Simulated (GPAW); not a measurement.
Something may be wrong with this GPAW 26.7.0 calculation of InPt.

Contents of run.py:

```python
from ase.dft.bandgap import bandgap
from ase.io import read, write
from ase.units import GPa
from gpaw import GPAW, PW

atoms = read('InPt.xyz')

calc = GPAW(mode=PW(600),
            xc='LDA',
            kpts={'size': (7, 7, 7), 'gamma': True},
            occupations={'name': 'fermi', 'width': 0.05},
            nbands=26,
            convergence={'density': 1e-05, 'energy': 1e-05},
            maxiter=80,
            txt='gpaw.txt')
atoms.calc = calc
energy = atoms.get_potential_energy()
forces = atoms.get_forces()
stress = atoms.get_stress()
calc.write('gs.gpw')
write('result.traj', atoms)
print(f'Energy: {energy:.6f} eV')
print('Forces (eV/A):')
print(forces.round(4))
print('Stress (GPa):', (stress / GPa).round(3))
print('Fermi level:', round(calc.get_fermi_level(), 4), 'eV')
print(f'Gap: {bandgap(calc)[0]:.4f} eV, direct: {bandgap(calc, direct=True)[0]:.4f} eV')
```

The input InPt.xyz:

```xyz
2
Lattice="1.5824430615 0.9136239275 4.3286344515 -1.5824430615 0.9136239275 4.3286344515 0.0000000000 -1.8272478551 4.3286344515" Properties=species:S:1:pos:R:3 pbc="T T T"
Pt     0.0000000000      0.0000000000      0.0000000000
In     0.0000000000     -0.0000000001      6.4929516772
```

Potentials or basis: the program's PAW data sets (release 1.2.1) made for this functional, pw.

The run is started by

```console
$ OMP_NUM_THREADS=1 python run.py
```

gpaw.txt:

```text
__  _  _
 | _ |_)|_||  |
 |__||  | ||/\| - 26.7.0

Input parameters:
  mode=PW(ecut=600.0),
  convergence={'density': 1e-05, 'energy': 1e-05},
  kpts=MonkhorstPack(size=(7, 7, 7), gamma=True),
  maxiter=80,
  nbands=26,
  occupations=Occupations(name='fermi', width=0.05),
  xc=XC(name='LDA')
```

On the terminal:

```text
<dir> UserWarning: The angles between your unit-cell vectors are 39.4, 39.4 and 39.4 degrees.  Results may be wrong!  Please Niggli-reduce your unit-cell so that the angles are closer to 90 degrees:

  from ase.build import niggli_reduce
  niggli_reduce(atoms)

  warnings.warn(
ValueError: Unknown occupation number object name: fermi
```

Problem. Diagnose the run.

Solution. The program refused the input. The input holds a flaw that was put in on purpose: smearing name that the code doesn't know (occupations = name fermi, width 0.05).

A sound run on the same cell differs in these lines of the main input:
```diff
@@ -11 +11 @@
-            occupations={'name': 'fermi', 'width': 0.05},
+            occupations={'name': 'fermi-dirac', 'width': 0.05},
@@ -14 +14 @@
-            maxiter=80,
+            maxiter=150,
```
